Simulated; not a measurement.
# Nb2SiNi3: a trial structure relaxed, part 2 of 2

Where does Nb2SiNi3 go from the start given, structure listed in a database for this formula (P6_3/mmc, No. 194)?

DFT PBE, scalar-relativistic, plane waves, PAW. Earlier steps stand in the parts before.

### Step 3. The relaxation

File input.yaml:

```yaml
crystal:
  lattice:
    - [4.8717980736, 0.0, 0.0]
    - [-2.4358990368, 4.2191008938, 0.0]
    - [0.0, 0.0, 7.705301]
  atoms:
    - { symbol: Nb, position: [0.66666667, 0.33333333, 0.939927], spin: 0.32 }
    - { symbol: Nb, position: [0.33333333, 0.66666667, 0.060073], spin: 0.32 }
    - { symbol: Nb, position: [0.33333333, 0.66666667, 0.439927], spin: 0.32 }
    - { symbol: Nb, position: [0.66666667, 0.33333333, 0.560073], spin: 0.32 }
    - { symbol: Si, position: [0.0, 0.0, 0.0] }
    - { symbol: Si, position: [0.0, 0.0, 0.5] }
    - { symbol: Ni, position: [0.168876, 0.337752, 0.75], spin: 0.22 }
    - { symbol: Ni, position: [0.662248, 0.831124, 0.75], spin: 0.22 }
    - { symbol: Ni, position: [0.168876, 0.831124, 0.75], spin: 0.22 }
    - { symbol: Ni, position: [0.831124, 0.662248, 0.25], spin: 0.22 }
    - { symbol: Ni, position: [0.337752, 0.168876, 0.25], spin: 0.22 }
    - { symbol: Ni, position: [0.831124, 0.168876, 0.25], spin: 0.22 }
basis:
  ecutwfc: 420
kpoints:
  mp_grid: { grid: [12, 12, 6] }
hamiltonian:
  xc: pbe
scf:
  occupations: { method: gaussian, width: 0.1 }
output:
  forces: true
  stress: true
  eigenvalues: true
  populations: true
magnetization:
  spin_polarized: true
relax:
  adjacent_minimum: "off"
  f_tol: 0.01
  max_steps: 80
  cell: { stress_tol: 0.05 }
```

On the command line:

```bash
> dft run input.yaml --threads 1 --pin off --max-ram 2560MiB --backend cpu --events-out ev --progress --plain --runs-dir out
```

What it wrote:

```text
Warning: RAYON_NUM_THREADS=1 ignored (pool sized by the plan → 1); use --threads N
Engine: dft, aarch64-unknown-linux-gnu
Pseudopotentials: kind: paw
Pseudopotential: Nb, paw, valence charge 13, recommended cutoff 420 eV (normal), Nb.paw
Pseudopotential: Si, paw, valence charge 4, recommended cutoff 420 eV (normal), Si.paw
Pseudopotential: Ni, paw, valence charge 18, recommended cutoff 420 eV (normal), Ni.paw
Functional definition: PBE
  parameter kappa = 0.804
  parameter beta = 0.06672455060314922
  exchange = pbe_x(kappa = kappa, mu = beta*pi^2/3)
  correlation = pbe_c(beta = beta)
Crystal: 12 atoms, lattice volume = 158.379 Å³
Basis set: ecut = 420 eV, 3067 PW (Γ), exchange–correlation on 72×72×108 points (8 copies of the dense FFT grid, shifted against one another)
Bands: 103, of which v1, the nominal top of the filled ones, is band 84 counted from 1 (83 counted from 0)
Symmetry: 24 space group operations
Space group: P63/mmc (ITA 194), of the structure as read, at distance tolerance 5.4e-5 Å
Magnetic group: BNS 194.263 (UNI 1493), of the structure as read, at distance tolerance 5.4e-5 Å
k-points: 76 of 864
Non-local potential: Nb, projectors of the file, l = 0: 3, l = 1: 2, l = 2: 2, l = 3: 1
Non-local potential: Si, projectors of the file, l = 0: 2, l = 1: 2, l = 2: 2
Non-local potential: Ni, projectors of the file, l = 0: 3, l = 1: 2, l = 2: 3, l = 3: 1
PAW form: soft (Blöchl's): semilocal exchange-correlation on the pseudo side does not see the compensation charge
PAW one-centre angular grid: Nb, 590 points (default); XC on 64 Gauss nodes
PAW one-centre angular grid: Si, 110 points (default); XC on 64 Gauss nodes
PAW one-centre angular grid: Ni, 590 points (default); XC on 64 Gauss nodes
Initial density: superposition of atomic densities (chi_scale 0.1, normalization cell)
Starting moments: Σ|m| = 2.6 μB on 10 of 12 sites
Initial wavefunctions: pseudopotential atomic-orbital guess
Functional: x = pbe(κ = 0.804, μ = 0.2195149727645171), c = pbe(β = 0.06672455060314922)
SCF iter   1: F=—  HF=-54521.305332 eV  |F-HF|=—  |Δ(HF+E_count)|=         —  Δρ=4.42e-2 (↑4.42e-2 ↓4.27e-2)  dr2=1.57e1  dr2_m=3.17e-2  M=2.003 μB ∫|m|=2.064 μB  β_m=0.30  ethr=3.10e-3  ⟨swp⟩=5.3  Hψ=52250  notcnv=0  defer=151
Mixer restart at iter 1: flushing history
preconditioner: auto → Kerker (q_TF=auto, 2.755 Å⁻¹)  [metal: Δε(μ)=0.002 eV  Ē_g=11.227 eV  σ=0.100 eV  W_gap=0.01  n_scr=54 (ndim 8)  ℏωp=31.2 eV  f_vac=0.000  D(μ)=14.64/eV (n_scr^D=184)]
spin=Collinear: Kerker preconditioning applied to the charge; magnetization (m = ρ↑ − ρ↓) channel mixes plain (no charge-response kernel on spin).
SCF iter   2: F=—  HF=-54520.171581 eV  |F-HF|=—  |Δ(HF+E_count)|=    1.13e0  Δρ=3.37e-2 (↑3.37e-2 ↓3.35e-2)  dr2=1.40e1  dr2_m=1.37e-2  M=1.996 μB ∫|m|=2.054 μB  β_m=0.48  ethr=3.10e-3  ⟨swp⟩=3.1  Hψ=27308  notcnv=0  defer=1454
SCF iter   3: F=—  HF=-54523.726954 eV  |F-HF|=—  |Δ(HF+E_count)|=    3.56e0  Δρ=2.24e-2 (↑2.12e-2 ↓2.24e-2)  dr2=6.84e0  dr2_m=7.83e-3  M=1.947 μB ∫|m|=2.016 μB  β_m=0.74  ethr=3.10e-3  ⟨swp⟩=2.9  Hψ=23694  notcnv=0  defer=1454
SCF iter   4: F=—  HF=-54524.711937 eV  |F-HF|=—  |Δ(HF+E_count)|=   9.85e-1  Δρ=1.84e-2 (↑1.63e-2 ↓1.84e-2)  dr2=1.78e0  dr2_m=3.15e-3  M=1.948 μB ∫|m|=2.022 μB  β_m=0.72  ethr=3.10e-3  ⟨swp⟩=3.0  Hψ=28134  notcnv=0  defer=1382
SCF iter   5: F=—  HF=-54524.695831 eV  |F-HF|=—  |Δ(HF+E_count)|=   1.61e-2  Δρ=8.14e-3 (↑8.14e-3 ↓6.85e-3)  dr2=2.17e-1  dr2_m=8.00e-4  M=1.932 μB ∫|m|=2.007 μB  β_m=0.86  ethr=1.06e-3  ⟨swp⟩=2.3  Hψ=23926  notcnv=0  defer=1392
SCF iter   6: F=—  HF=-54524.742832 eV  |F-HF|=—  |Δ(HF+E_count)|=         —  Δρ=2.03e-3 (↑2.03e-3 ↓1.02e-3)  dr2=1.46e-2  dr2_m=5.50e-4  M=1.947 μB ∫|m|=2.018 μB  β_m=0.86  ethr=1.29e-4  ⟨swp⟩=2.0  Hψ=22645  notcnv=0  defer=1391
Mixer restart at iter 6: flushing history
SCF iter   7: F=—  HF=-54524.750302 eV  |F-HF|=—  |Δ(HF+E_count)|=   7.47e-3  Δρ=2.56e-3 (↑2.56e-3 ↓2.20e-3)  dr2=1.90e-2  dr2_m=1.91e-4  M=2.010 μB ∫|m|=2.077 μB  β_m=0.86  ethr=8.70e-6  ⟨swp⟩=2.0  Hψ=28988  notcnv=0  defer=1391
SCF iter   8: F=—  HF=-54524.745915 eV  |F-HF|=—  |Δ(HF+E_count)|=   4.39e-3  Δρ=9.80e-4 (↑7.81e-4 ↓9.80e-4)  dr2=4.08e-3  dr2_m=8.00e-5  M=2.010 μB ∫|m|=2.079 μB  β_m=0.77  ethr=8.70e-6  ⟨swp⟩=2.0  Hψ=28555  notcnv=0  defer=1390
SCF iter   9: F=—  HF=-54524.745518 eV  |F-HF|=—  |Δ(HF+E_count)|=   3.97e-4  Δρ=4.97e-4 (↑2.13e-4 ↓4.97e-4)  dr2=2.08e-4  dr2_m=1.47e-4  M=2.056 μB ∫|m|=2.125 μB  β_m=0.88  ethr=2.43e-6  ⟨swp⟩=1.6  Hψ=17847  notcnv=0  defer=1390
SCF iter  10: F=—  HF=-54524.745609 eV  |F-HF|=—  |Δ(HF+E_count)|=   9.16e-5  Δρ=4.75e-4 (↑4.75e-4 ↓2.73e-4)  dr2=6.18e-5  dr2_m=1.97e-4  M=2.116 μB ∫|m|=2.187 μB  β_m=0.50  ethr=1.24e-7  ⟨swp⟩=2.2  Hψ=25826  notcnv=0  defer=1390
SCF iter  11: F=-54524.745609 eV  HF=-54524.745634 eV  |F-HF|=2.47e-5  |Δ(HF+E_count)|=   2.44e-5  Δρ=3.74e-4 (↑2.65e-4 ↓3.74e-4)  dr2=5.79e-5  dr2_m=1.41e-4  M=2.166 μB ∫|m|=2.239 μB  β_m=0.45  ethr=3.68e-8  ⟨swp⟩=2.0  Hψ=26044  notcnv=0  defer=1390
SCF iter  12: F=-54524.745671 eV  HF=-54524.745688 eV  |F-HF|=1.70e-5  |Δ(HF+E_count)|=   5.42e-5  Δρ=2.32e-4 (↑1.85e-4 ↓2.32e-4)  dr2=1.50e-5  dr2_m=6.15e-5  M=2.216 μB ∫|m|=2.292 μB  β_m=0.45  ethr=3.45e-8  ⟨swp⟩=2.0  Hψ=24781  notcnv=0  defer=1390
SCF iter  13: F=-54524.745747 eV  HF=-54524.745744 eV  |F-HF|=2.95e-6  |Δ(HF+E_count)|=   5.57e-5  Δρ=4.98e-5 (↑4.98e-5 ↓3.67e-5)  dr2=3.37e-6  dr2_m=1.13e-6  M=2.336 μB ∫|m|=2.417 μB  β_m=0.83  ethr=8.91e-9  ⟨swp⟩=3.1  Hψ=33794  notcnv=0  defer=1386
SCF iter  14: F=-54524.745751 eV  HF=-54524.745750 eV  |F-HF|=8.10e-8  |Δ(HF+E_count)|=   6.66e-6  Δρ=2.94e-5 (↑2.94e-5 ↓1.95e-5)  dr2=1.63e-7  dr2_m=8.26e-7  M=2.349 μB ∫|m|=2.431 μB  β_m=0.91  ethr=2.00e-9  ⟨swp⟩=2.0  Hψ=28040  notcnv=0  defer=1383
SCF iter  15: F=-54524.745751 eV  HF=-54524.745751 eV  |F-HF|=3.41e-8  |Δ(HF+E_count)|=   4.60e-7  Δρ=5.48e-6 (↑5.48e-6 ↓2.49e-6)  dr2=7.44e-8  dr2_m=6.92e-9  M=2.360 μB ∫|m|=2.443 μB  β_m=0.96  ethr=9.70e-11  ⟨swp⟩=3.1  Hψ=33365  notcnv=0  defer=1383
SCF iter  16: F=-54524.745751 eV  HF=-54524.745751 eV  |F-HF|=6.84e-10  |Δ(HF+E_count)|=   2.23e-8  Δρ=7.31e-7 (↑7.31e-7 ↓5.40e-7)  dr2=1.68e-9  dr2_m=2.85e-10  M=2.359 μB ∫|m|=2.442 μB  β_m=0.98  ethr=4.43e-11  ⟨swp⟩=2.0  Hψ=23393  notcnv=0  defer=1383
SCF iter  17: F=-54524.745751 eV  HF=-54524.745751 eV  |F-HF|=2.04e-10  |Δ(HF+E_count)|=  3.93e-10  Δρ=2.55e-7 (↑1.40e-7 ↓2.55e-7)  dr2=2.75e-10  dr2_m=2.05e-11  M=2.359 μB ∫|m|=2.442 μB  ethr=1.00e-12  ⟨swp⟩=8.7  Hψ=60619  notcnv=0
at 1 of the mixer's solves, the last at iteration 10, it left a direction of its history that read negative out of its fit and stepped the other way along it
SCF 1 converged in 17 iterations: F = -54524.745751 eV  dr2 = 2.75e-10
relax step   1: F+E_penalty+E_count = -54524.74575091 eV  Δ(F+E_penalty+E_count) = +0.000e0 eV  max|allowed force component| = 1.838e-2 eV/Å  Δτ_max = 0.0000 Å  P = -1.124 GPa  Ω = 158.379 Å³  (17 SCF iters, dr2 threshold 1.00e-7 eV, accepted)
[... 19 lines left out ...]
relax step   2: F+E_penalty+E_count = -54524.74913987 eV  Δ(F+E_penalty+E_count) = -3.389e-3 eV  max|allowed force component| = 9.224e-3 eV/Å  Δτ_max = 0.0012 Å  P = +0.066 GPa  Ω = 157.469 Å³  energy of the carried Pulay correction = +2.539e-4 eV  (11 SCF iters, dr2 threshold 1.20e-6 eV, accepted)
[... 16 lines left out ...]
relax step   3: F+E_penalty+E_count = -54524.74917003 eV  Δ(F+E_penalty+E_count) = -3.017e-5 eV  max|allowed force component| = 1.640e-3 eV/Å  Δτ_max = 0.0012 Å  P = +0.002 GPa  Ω = 157.519 Å³  energy of the carried Pulay correction = +2.398e-4 eV  (11 SCF iters, dr2 threshold 2.13e-8 eV, accepted)
[... 17 lines left out ...]
relax step   4: F+E_penalty+E_count = -54524.74894437 eV  Δ(F+E_penalty+E_count) = +2.257e-4 eV  max|allowed force component| = 1.621e-3 eV/Å  Δτ_max = 0.0000 Å  P = +0.002 GPa  Ω = 157.519 Å³  stress off target by 3.06e-2 GPa  SCF on the basis re-selected at this cell (its energy is not comparable with the rows above)  (11 SCF iters)
basis re-selected at this cell: Δ(F+E_penalty+E_count) = +2.257e-4 eV, ΔP = +0.000 GPa vs the last step (what re-selecting the basis moved, of the pressure what is left beyond the Pulay correction that the steps carried, after the strain that the cell walked since its last selection, with what the two solves' SCF thresholds leave and, on support functions, any second-order correction that the steps lacked; it is no measure of the basis error at this ecutwfc). This SCF's stress stands 3.06e-2 GPa from its target on what of the cell is left free (relax.cell.stress_tol is 5.00e-2 GPa) and its largest allowed force component is 1.62e-3 eV/Å (relax.f_tol is 1.00e-2 eV/Å): within both
SCF converged after 11 iterations
Magnetization: 2.1260 μB (85.0630 up, 82.9370 down)
Absolute magnetization: 2.2003 μB (∫|ρ↑−ρ↓|, with the PAW one-centre terms)
Spin contamination: 0.0266 ħ² per cell (⟨S²⟩ above its minimum at these occupations)
Per-site moments (μB) at R_I (Å): [(0.22695255026162772, 1.1364278262600123), (0.22695255026162786, 1.136427826260012), (0.22695255026162797, 1.1364278262600125), (0.2269525502616275, 1.136427826260012), (-0.0040843380993228545, 0.9865844885808844), (-0.004084338099322797, 0.9865844885808844), (0.14733984041971418, 0.9865844885808844), (0.147339840419714, 0.9865844885808847), (0.147339840419714, 0.9865844885808847), (0.1473398404197142, 0.9865844885808847), (0.1473398404197143, 0.9865844885808844), (0.1473398404197143, 0.9865844885808847)]
Free energy (F): -54524.748944 eV
Harris-Foulkes:  -54524.748944 eV  (|F-HF|=5.09e-11)
Internal energy: -54524.656263 eV  (E = F + TS)
E sigma→0 (E₀):  -54524.702604 eV
Entropy (-TS):   -0.092681 eV (-7.723 meV/atom)
Fermi energy:    17.933999 eV
--- Per-component energies (eV) ---
  E_band       = -1964.495362
  E_kinetic    = 3362.193284
  E_local      = -27610.289466  (includes V_loc(G=0)·N_el)
  E_nonlocal   = 4317.098155
  E_hartree    = 11569.803530
  E_xc         = -1331.109550
  E_vxc        = -1614.662444  (∫ρ·V_xc dr)
  E_paw        = -23081.320575  (= ΣΔE_a)
  E_vpaw       = -3558.446334  (= ΣTr[D̂ρ^β])
  E_aug_tail   = 0.003376  (compensation charges beyond the density's cutoff)
  E_ewald      = -21751.035018
  E_smearing   = -0.092681  (= −TS)
  E_closure    = -0.000000  (closes the sum)
  Σ components = -54524.748944   (vs F -54524.748944, Δ=0.00e0)
--- Forces (eV/Å), atoms counted from 1 ---
  atom   1  Nb    -0.00000000    -0.00000000     0.00162092
  atom   2  Nb     0.00000000     0.00000000    -0.00162092
  atom   3  Nb    -0.00000000     0.00000000     0.00162092
  atom   4  Nb    -0.00000000    -0.00000000    -0.00162092
  atom   5  Si     0.00000000    -0.00000000     0.00000000
  atom   6  Si     0.00000000     0.00000000    -0.00000000
  atom   7  Ni     0.00000000    -0.00138686     0.00000000
  atom   8  Ni     0.00120106     0.00069343     0.00000000
  atom   9  Ni    -0.00120106     0.00069343     0.00000000
  atom  10  Ni    -0.00000000     0.00138686     0.00000000
  atom  11  Ni    -0.00120106    -0.00069343     0.00000000
  atom  12  Ni     0.00120106    -0.00069343     0.00000000
  max |Σ_I F_I| component: 9.11e-18 eV/Å
--- Stress (GPa, compression-positive) ---
        0.018655       0.000000       0.000000
        0.000000       0.018655       0.000000
        0.000000       0.000000      -0.030555
  P = ⅓ Tr σ = 0.0023 GPa (0.023 kbar)
--- Band table (eV; the first three rows and the last of 152) ---
  k-point 0 ↑: bands = ["-85.7028", "-85.7027", "-85.6796", "-85.6796", "-85.6796", "-85.6796", "-46.2388", "-46.2387", "-46.1031", "-46.1031", "-46.1031", "-46.1031", "-46.0989", "-46.0981", "-46.0762", "-46.0762", "-46.0762", "-46.0762", "-45.9985", "-45.9985", "-45.9985", "-45.9985", "-45.9649", "-45.9649", "-37.0058", "-36.9646", "-36.8962", "-36.8556", "-13.2705", "-13.2705", "-13.2289", "-13.2289", "-13.2039", "-13.1882", "-12.8707", "-12.8707", "-12.8273", "-12.8273", "-12.8183", "-12.8133", "7.4085", "8.9084", "10.8024", "12.6082", "12.6082", "13.1549", "13.5392", "13.7673", "13.8422", "13.9231", "13.9231", "13.9421", "13.9421", "14.1505", "14.7923", "14.8173", "14.8173", "15.0190", "15.0190", "15.0615", "15.0615", "15.3025", "15.3025", "15.9347", "15.9347", "16.0382", "16.0646", "16.3624", "16.3624", "16.4080", "16.4310", "16.4427", "16.4427", "16.4677", "16.4677", "16.4731", "16.5579", "16.5579", "16.9169", "16.9169", "17.5038", "17.5038", "17.5264", "17.5267", "17.9273", "17.9273", "18.1677", "18.1677", "18.3269", "19.4089", "20.0465", "20.5432", "20.5432", "20.6411", "20.6411", "21.3027", "21.3027", "21.9383", "22.5618", "22.6885", "23.6032", "23.6032", "23.8323"]
[... 3 lines left out ...]
--- Relaxed structure (3 steps of the walk, 3 accepted, 1 SCFs on fresh bases) ---
  F+E_penalty+E_count = -54524.74894437 eV   max|allowed force component| = 1.621e-3 eV/Å   (the final SCF, on the basis selected at the relaxed cell)
  cell:  # Å, volume = 157.5193 Å³
    - [4.863832377278312, 2.7319425889528967e-35, 0.0]
    - [-2.431916188639156, 4.212202398472276, 0.0]
    - [0.0, 0.0, 7.68857541531427]
  atoms:
    - { symbol: Nb, position: [0.6666666666666665, 0.33333333333333326, 0.940241254551204] }
    - { symbol: Nb, position: [0.33333333333333326, 0.6666666666666665, 0.05975874544879587] }
    - { symbol: Nb, position: [0.33333333333333326, 0.6666666666666665, 0.4402412545512041] }
    - { symbol: Nb, position: [0.6666666666666665, 0.33333333333333326, 0.5597587454487958] }
    - { symbol: Si, position: [4.500316976692207e-21, 5.755162477904674e-21, 8.678774198885374e-38] }
    - { symbol: Si, position: [4.500316976692195e-21, 5.755162477904675e-21, 0.49999999999999994] }
    - { symbol: Ni, position: [0.168945640621298, 0.337891281242596, 0.75] }
    - { symbol: Ni, position: [0.6621087187574037, 0.8310543593787019, 0.75] }
    - { symbol: Ni, position: [0.168945640621298, 0.8310543593787019, 0.75] }
    - { symbol: Ni, position: [0.8310543593787021, 0.6621087187574038, 0.24999999999999997] }
    - { symbol: Ni, position: [0.337891281242596, 0.168945640621298, 0.24999999999999997] }
    - { symbol: Ni, position: [0.8310543593787019, 0.168945640621298, 0.24999999999999997] }
--- Löwdin populations: 12 sites ---
  site symbol       q [e]    m [muB]
     0     Nb     13.0798     0.3258
     1     Nb     13.0798     0.3258
     2     Nb     13.0798     0.3258
     3     Nb     13.0798     0.3258
     4     Si      4.4125    -0.0076
     5     Si      4.4125    -0.0076
     6     Ni     17.5316     0.1387
     7     Ni     17.5316     0.1387
     8     Ni     17.5316     0.1387
     9     Ni     17.5316     0.1387
    10     Ni     17.5316     0.1387
    11     Ni     17.5316     0.1387
  spilling = 0.009918 (of n_electrons = 168.000000)
```

Wall time 18 min (1 thread of Arm Neoverse V1, shared host); peak memory 1.8 GiB.

Relaxation path:

```
step  E - E(step 1) (eV/cell)  largest force component (eV/Å)  pressure (GPa)  volume (Å³)
   1                   0.0000                          0.0184           -1.12       158.38
   2                  -0.0034                          0.0092            0.07       157.47
   3                  -0.0034                          0.0016            0.00       157.52
   4                  -0.0032                          0.0016            0.00       157.52
```

Step 1 is the start. Step 4 repeats the geometry before it on a plane-wave basis chosen anew for that cell, so its energy need not be comparable with the rows above.

|  | before | after | change |
| --- | --- | --- | --- |
| a (Å) | 4.872 | 4.864 | -0.2 % |
| b (Å) | 4.872 | 4.864 | -0.2 % |
| c (Å) | 7.705 | 7.689 | -0.2 % |
| volume (Å³/atom) | 13.20 | 13.13 | -0.5 % |
| shortest distance (Å) | 2.396 | 2.392 | -0.2 % |
| space group (0.01 Å) | P6_3/mmc | P6_3/mmc | same |

The run keeps the 24 symmetry operations of the start, so it could not have lowered the symmetry.

Per atom:

```
atom  moment in the atom's sphere (μB)  Löwdin electrons
 Nb1                              0.23             13.08
 Nb2                              0.23             13.08
 Nb3                              0.23             13.08
 Nb4                              0.23             13.08
 Si5                              0.00              4.41
 Si6                              0.00              4.41
 Ni7                              0.15             17.53
 Ni8                              0.15             17.53
 Ni9                              0.15             17.53
Ni10                              0.15             17.53
Ni11                              0.15             17.53
Ni12                              0.15             17.53
```

The Löwdin counts miss 1.67 of the 168 electrons, which the atomic orbitals do not span, so they are no charges.

### Step 4. Results

What follows sums up all 2 parts. Changes of volume or cell count from the first structure of part 1.

Formation energies count from the elements, computed with the same settings in runs not shown here.

| quantity | value |
| --- | --- |
| cell | a = 4.864 Å, b = 4.864 Å, c = 7.689 Å, α = 90.00°, β = 90.00°, γ = 120.00° |
| space group | P6_3/mmc (No. 194) |
| volume | 13.13 Å³/atom |
| gap on the mesh | none (metal) |
| formation energy from the elements | -0.468 eV/atom |
| largest moment | 0.23 μB |

The space group stayed P6_3/mmc, and from the first guess the volume went from 13.20 to 13.13 Å³/atom. With -0.47 eV/atom it lies under the elements, which doesn't yet make it stable against other compounds of them.
